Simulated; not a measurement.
# interstitial O in SiO2: molecular dynamics, part 3 of 3

The plan is to see whether the interstitial stays in its void or moves on. The start is relaxed first. Runs: 300 steps of 1 fs under a Nosé-Hoover thermostat at 600 K; 300 steps of 1.5 fs under a Langevin thermostat at 840 K. The host cell (P4_12_12) has 24 atoms; the extra atom is the last.

DFT PBE+D3(BJ), plane waves, PAW, scalar-relativistic, collinear spin.

## 11. Frames from the trajectory

Extended XYZ, with forces in eV/Å:

```xyz
25
Lattice="-4.903 -4.903 0.000 4.903 -4.903 0.000 0.000 0.000 6.778" Properties=species:S:1:pos:R:3:forces:R:3 pbc="T T T" time_fs=112.5 T=567 dE=0.3783
Si    1.554   -3.314    0.154   -2.684    1.105   -0.403
Si    0.943   -0.837    1.778    0.751   -0.026    0.380
Si   -1.393   -6.439    3.299   -3.003    0.361    2.957
Si    3.994   -3.999    5.224   -1.619    2.870   -0.042
O     0.970   -4.236    1.401    0.126    0.342   -1.263
O    -3.007   -5.988    3.089    1.009   -0.154   -0.198
O    -0.808   -5.395    4.420    0.571   -1.317   -1.036
O     2.986   -3.853    6.515    1.272    0.172   -0.472
O    -1.374   -7.875    4.036   -0.457   -0.058   -0.367
O    -0.557   -6.380    1.989    1.125    0.114   -1.722
O     1.641   -1.683    0.571   -0.559   -2.002   -0.496
O     0.452   -3.372    5.641    1.403   -0.176    0.503
Si   -3.330   -3.439   -0.022   -0.384    1.054   -2.474
Si    0.964   -5.855    1.703   -0.879    0.649   -1.891
Si   -1.587   -1.418    3.495   -0.874   -1.145   -3.382
Si   -0.935   -3.964    5.030   -0.345    2.365    0.884
O    -3.811   -4.163    1.281   -1.397   -1.906    2.142
O     1.819   -5.876    3.021    1.270   -0.810    1.137
O     3.776   -5.414    4.631    0.862   -0.529    1.387
O    -1.933   -4.051    6.293   -0.077   -0.341    0.726
O    -1.677   -2.905    3.981    0.745   -2.345    0.713
O    -0.569   -1.343    2.193    0.456    0.715    0.241
O     1.416   -6.741    0.386    0.243    0.199    0.146
O     0.627   -8.601    5.365    1.902    0.538    2.565
O    -1.183   -1.535   -0.025    0.543    0.326   -0.032
25
Lattice="-4.903 -4.903 0.000 4.903 -4.903 0.000 0.000 0.000 6.778" Properties=species:S:1:pos:R:3:forces:R:3 pbc="T T T" time_fs=225.0 T=851 dE=0.8969
Si    1.449   -3.067    0.081    1.727    0.246    2.316
Si    1.122   -0.591    2.123   -0.600   -3.057   -1.434
Si   -1.226   -6.363    3.470    1.741   -0.330    0.356
Si    3.946   -3.783    5.274    1.694   -4.276    1.043
O     1.100   -4.112    1.351   -0.339    0.385   -1.123
O    -2.549   -5.589    3.191   -2.967    0.078   -0.129
O    -0.606   -5.508    4.717   -0.033    1.392    0.562
O     3.093   -3.230    6.448   -3.254    0.806    1.928
O    -1.264   -7.903    3.968   -0.295    1.258   -2.683
O    -0.376   -6.324    2.063   -2.123   -0.623    1.152
O     1.513   -1.616    0.837   -0.445    0.235    0.287
O     0.428   -3.226    5.637    0.143   -0.337   -0.386
Si   -3.260   -3.285    0.110    0.087    0.248    2.986
Si    0.987   -5.685    1.692    4.290    0.675    0.433
Si   -1.590   -1.489    3.630    2.776    0.378    1.970
Si   -1.007   -3.974    5.275    1.952   -0.916    0.211
O    -3.654   -4.044    1.552   -0.756    2.600   -0.772
O     2.028   -5.812    3.051   -4.402    0.476   -2.988
O     3.502   -5.415    4.960    0.974    1.409   -0.030
O    -1.814   -4.075    6.705   -0.227    1.022   -1.672
O    -1.643   -3.057    4.105   -0.351    0.452   -0.219
O    -0.365   -1.129    2.631    1.779    0.296   -0.023
O     1.647   -6.511    0.443   -0.108   -2.308   -0.782
O     0.659   -8.622    5.724   -1.375    0.223   -1.427
O    -0.829   -0.959    0.147    0.111   -0.335    0.423
25
Lattice="-4.903 -4.903 0.000 4.903 -4.903 0.000 0.000 0.000 6.778" Properties=species:S:1:pos:R:3:forces:R:3 pbc="T T T" time_fs=337.5 T=655 dE=1.4286
Si    1.839   -3.130    0.351   -2.152    2.640   -0.696
Si    1.248   -0.728    2.208   -2.462    1.188    1.506
Si   -1.170   -6.321    3.744   -1.509    0.833    1.740
Si    4.202   -4.012    5.448   -0.321    2.241    1.198
O     1.497   -4.016    1.623   -1.044   -2.184    0.524
O    -2.768   -5.826    3.536    1.664   -1.396    0.266
O    -0.570   -5.370    4.931    0.067   -2.530   -0.022
O     3.321   -3.116    6.606    1.024   -1.363   -0.271
O    -0.915   -7.803    4.268   -0.053   -0.951   -1.412
O    -0.433   -5.902    2.428    2.156    0.665   -2.907
O     1.419   -1.585    0.900    1.103   -1.423   -1.085
O     0.738   -3.346    5.913    2.451    0.204    0.569
Si   -3.072   -3.253    0.446   -3.346   -1.484   -1.254
Si    1.114   -5.615    1.820    0.139    0.371    3.355
Si   -1.467   -1.472    3.764   -0.464   -2.345    2.559
Si   -0.647   -3.947    5.499   -3.146    4.067   -1.081
O    -3.553   -4.019    1.826    0.215    0.055   -0.477
O     2.052   -5.949    3.187   -3.099   -0.005   -2.576
O     3.529   -5.449    5.099    0.794    1.093    1.537
O    -1.589   -3.636    6.839    0.995   -1.215   -0.938
O    -1.373   -3.053    4.183    0.780   -0.236    1.584
O    -0.336   -1.074    2.824    4.692    1.634   -3.348
O     1.222   -6.579    0.512   -0.249   -0.833   -0.154
O     0.835   -8.836    5.945    0.884    0.273    1.130
O    -1.666   -1.233    0.764    0.882    0.702    0.254
25
Lattice="-4.903 -4.903 0.000 4.903 -4.903 0.000 0.000 0.000 6.778" Properties=species:S:1:pos:R:3:forces:R:3 pbc="T T T" time_fs=450.0 T=686 dE=1.5841
Si    1.508   -3.150    0.589    1.583   -1.635   -4.342
Si    1.277   -0.720    2.547    1.261    0.606    0.493
Si   -1.137   -6.388    3.998    1.656    0.183    1.426
Si    4.121   -3.977    5.798    0.698   -2.288   -0.891
O     1.227   -4.146    1.809   -1.064   -1.158    0.031
O    -2.711   -6.070    3.951   -2.067    0.653   -2.542
O    -0.479   -5.301    5.143   -1.052   -1.973   -1.756
O     3.138   -3.432    6.858   -3.185    2.201    3.215
O    -0.882   -7.954    4.481    0.420    1.170   -0.545
O    -0.456   -6.298    2.490    0.603    1.204    1.008
O     1.371   -1.788    1.304    0.186    3.054    1.233
O     0.772   -3.225    5.817    1.683    0.641    2.658
Si   -3.099   -3.399    0.567    1.590    1.234   -0.086
Si    1.062   -5.718    2.108    1.268   -3.475   -1.185
Si   -1.381   -1.292    4.002    0.744   -3.463   -1.256
Si   -0.728   -3.707    5.400    2.150   -1.458   -0.495
O    -3.027   -4.125    2.019   -0.959   -2.224    0.782
O     2.218   -6.143    3.196   -4.710    0.718   -1.972
O     3.297   -5.436    5.344    2.085    1.913    1.796
O    -1.500   -3.411    6.731   -3.725    0.091    2.178
O    -1.180   -3.020    4.032   -0.016    2.473    0.332
O    -0.308   -0.694    2.966    2.363    0.754    0.312
O     1.361   -6.751    0.750   -0.419    1.195    1.180
O     0.771   -9.042    6.360   -0.944   -0.169   -1.454
O    -1.206   -0.473    0.961   -0.147   -0.248   -0.120
```

Reading of run 2. Against a set 840 K the second half averages 822 K with a spread of 121 K (in equilibrium 25 atoms would scatter by about 137 K, over a far longer run). By the end 1 of 25 atoms (1 O) stand more than 1.10 Å from where they began, which a hop or a large turn of a group can both give. The interstitial O25 strays up to 1.31 Å from where this run began and ends 1.31 Å from it (the host's drift taken out).

## 12. What came out

What follows sums up all 3 parts.

| quantity | value |
| --- | --- |
| relaxation of the start | 9 moves, 0.640 eV lower |
| run 1: length | 300 steps of 1 fs |
| run 1: temperature, first and last step | 600 and 601 K |
| run 1: temperature, second half | mean 465 K, from 327 to 633 K |
| run 1: potential energy, second half | +60 meV/atom from this run's first step |
| run 1: largest change of the conserved energy | 0.26 meV/atom |
| run 1: mean square displacement, second half | O 0.262, Si 0.050 Å² |
| run 2: length | 300 steps of 1.5 fs |
| run 2: temperature, first and last step | 806 and 686 K |
| run 2: temperature, second half | mean 822 K, from 580 to 1115 K |
| run 2: potential energy, second half | +37 meV/atom from this run's first step |
| run 2: mean square displacement, second half | O 0.307, Si 0.056 Å² |

What this shows: Mean temperatures of the second halves: 465 K, 822 K. In the last run: the interstitial O25 strays up to 1.31 Å from where this run began and ends 1.31 Å from it (the host's drift taken out). 450 fs on 25 atoms is far too short and small for converged averages. The settings are cheap ones for dynamics (low accuracy level or one k-point).

Wall time of the runs with 25 atoms in the input: PBE-D3(BJ) relaxation, 28 s; PBE-D3(BJ) dynamics run (2 runs), 9.4 to 11 min each. They ran on one thread of AMD EPYC 9R45 (Zen 5). Launch command: `dft run input.yaml --threads 1 --pin off --max-ram 3072MiB --backend cpu --events-out ev --progress --plain --runs-dir out`. This isn't a like-for-like benchmark. The machines were shared, so the times are rough. The program was a development build.
